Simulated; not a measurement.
Program: an electronic-structure code.

input.yaml

```yaml
crystal:
  lattice:
    - [5.610185, 0.0, 0.0]
    - [2.805093, 4.858563, 0.0]
    - [0.0, 0.0, 18.725871]
  atoms:
    - { symbol: Mg, position: [0.0, 0.0, 0.0534021] }
    - { symbol: O, position: [0.3333333, 0.8333333, 0.1145567] }
    - { symbol: Mg, position: [0.0, 0.5, 0.0534021] }
    - { symbol: O, position: [0.3333333, 0.3333333, 0.1145567] }
    - { symbol: Mg, position: [0.5, 0.0, 0.0534021] }
    - { symbol: O, position: [0.8333333, 0.8333333, 0.1145567] }
    - { symbol: Mg, position: [0.5, 0.5, 0.0534021] }
    - { symbol: O, position: [0.8333333, 0.3333333, 0.1145567] }
    - { symbol: Mg, position: [0.66800932, 0.66509011, 0.18310309] }
    - { symbol: O, position: [-0.00067971, 0.4991399, 0.25065321] }
    - { symbol: Mg, position: [0.66752401, 0.16738253, 0.18340114] }
    - { symbol: O, position: [-0.00195789, 0.00292083, 0.24851127] }
    - { symbol: Mg, position: [0.16630688, 0.66618991, 0.18304332] }
    - { symbol: O, position: [0.50325146, 0.49772427, 0.24851554] }
    - { symbol: Mg, position: [0.16515348, 0.16795752, 0.18309738] }
    - { symbol: O, position: [0.50011299, -2.384e-05, 0.24835107] }
    - { symbol: Mg, position: [0.33789097, 0.32894387, 0.31629538] }
    - { symbol: O, position: [0.67227646, 0.17196078, 0.37487165] }
    - { symbol: Mg, position: [0.32915523, 0.82892593, 0.31010236] }
    - { symbol: O, position: [0.64624587, 0.6906463, 0.38369484] }
    - { symbol: Mg, position: [0.84210819, 0.34183265, 0.32305491] }
    - { symbol: O, position: [0.19081955, 0.14626513, 0.38373943] }
    - { symbol: Mg, position: [0.82919285, 0.83761376, 0.31631609] }
    - { symbol: O, position: [0.16358735, 0.6633126, 0.37219615] }
    - { symbol: Si, position: [0.42198941, 0.92179356, 0.43961789] }
    - { symbol: H, position: [0.68499482, 1.18470235, 0.42588095] }
    - { symbol: H, position: [0.30007027, 0.80040427, 0.4889604] }
    - { symbol: H, position: [1.15622704, 0.65532575, 0.4234543] }
    - { symbol: H, position: [0.54242644, 1.04183363, 0.48956422] }
basis:
  ecutwfc: 420.0
kpoints:
  mp_grid: { grid: [2, 2, 1] }
hamiltonian:
  xc: pbe
  dispersion: d3bj
  pseudopotentials: { kind: paw, paw: { folder: soft_1 } }
scf:
  occupations: { method: gaussian, width: 0.05 }
  lower_state_search: "off"
  max_iter: 52
neb:
  images: 1
  f_tol: 0.05
  max_iterations: 8
  order_check: false
  constraints: [{ sites: [0, 1, 2, 3, 4, 5, 6, 7] }]
  final_atoms:
    - { symbol: Mg, position: [0.0, 0.0, 0.05340206] }
    - { symbol: O, position: [0.33333329, 0.83333332, 0.11455671] }
    - { symbol: Mg, position: [-3.0e-08, 0.49999999, 0.05340206] }
    - { symbol: O, position: [0.33333332, 0.33333333, 0.11455671] }
    - { symbol: Mg, position: [0.50000002, 0.0, 0.05340206] }
    - { symbol: O, position: [0.83333331, 0.83333332, 0.11455671] }
    - { symbol: Mg, position: [0.49999999, 0.49999999, 0.05340206] }
    - { symbol: O, position: [0.83333334, 0.33333333, 0.11455671] }
    - { symbol: Mg, position: [0.66699047, 0.66508174, 0.18309285] }
    - { symbol: O, position: [-0.00087665, 0.49787042, 0.24854412] }
    - { symbol: Mg, position: [0.66699064, 0.16792858, 0.18309273] }
    - { symbol: O, position: [-0.00087711, 0.00300873, 0.24854444] }
    - { symbol: Mg, position: [0.16756227, 0.66621981, 0.18304245] }
    - { symbol: O, position: [0.50171626, 0.49914279, 0.25069218] }
    - { symbol: Mg, position: [0.16513146, 0.16743466, 0.18338109] }
    - { symbol: O, position: [0.49994924, 2.618e-05, 0.24833318] }
    - { symbol: Mg, position: [0.33324439, 0.32901186, 0.31625353] }
    - { symbol: O, position: [0.66303, 0.1461943, 0.38377708] }
    - { symbol: Mg, position: [0.33324335, 0.83774778, 0.31625404] }
    - { symbol: O, position: [0.66303227, 0.69077715, 0.38377693] }
    - { symbol: Mg, position: [0.81606644, 0.34196786, 0.32315575] }
    - { symbol: O, position: [0.15581174, 0.17209628, 0.37484785] }
    - { symbol: Mg, position: [0.84177721, 0.82911225, 0.31009402] }
    - { symbol: O, position: [0.17303745, 0.66348132, 0.37215801] }
    - { symbol: Si, position: [0.65718952, 0.92140625, 0.43972349] }
    - { symbol: H, position: [0.19127178, 0.65437726, 0.42334738] }
    - { symbol: H, position: [0.13317417, 1.18343341, 0.42595923] }
    - { symbol: H, position: [0.9002188, 0.79989332, 0.48904826] }
```

Run as:

```bash
$ dft run input.yaml --threads 2 --pin off --max-ram 5120MiB --backend cpu --events-out ev --progress --plain --runs-dir out
```

Problem. What happens when this is run?

Solution. The program refused the input.

```
Error: invalid value for `neb.final_atoms`: lists 28 atoms but crystal.atoms has 29 — the final endpoint must contain the same atoms in the same order
```

Timing: the PBE-D3(BJ) path search behind this (29 atoms in its input) lasted 0.04 s of wall time on 2 threads of AMD EPYC 7R43 (Zen 3). The host was shared with other jobs. The program was a development build.
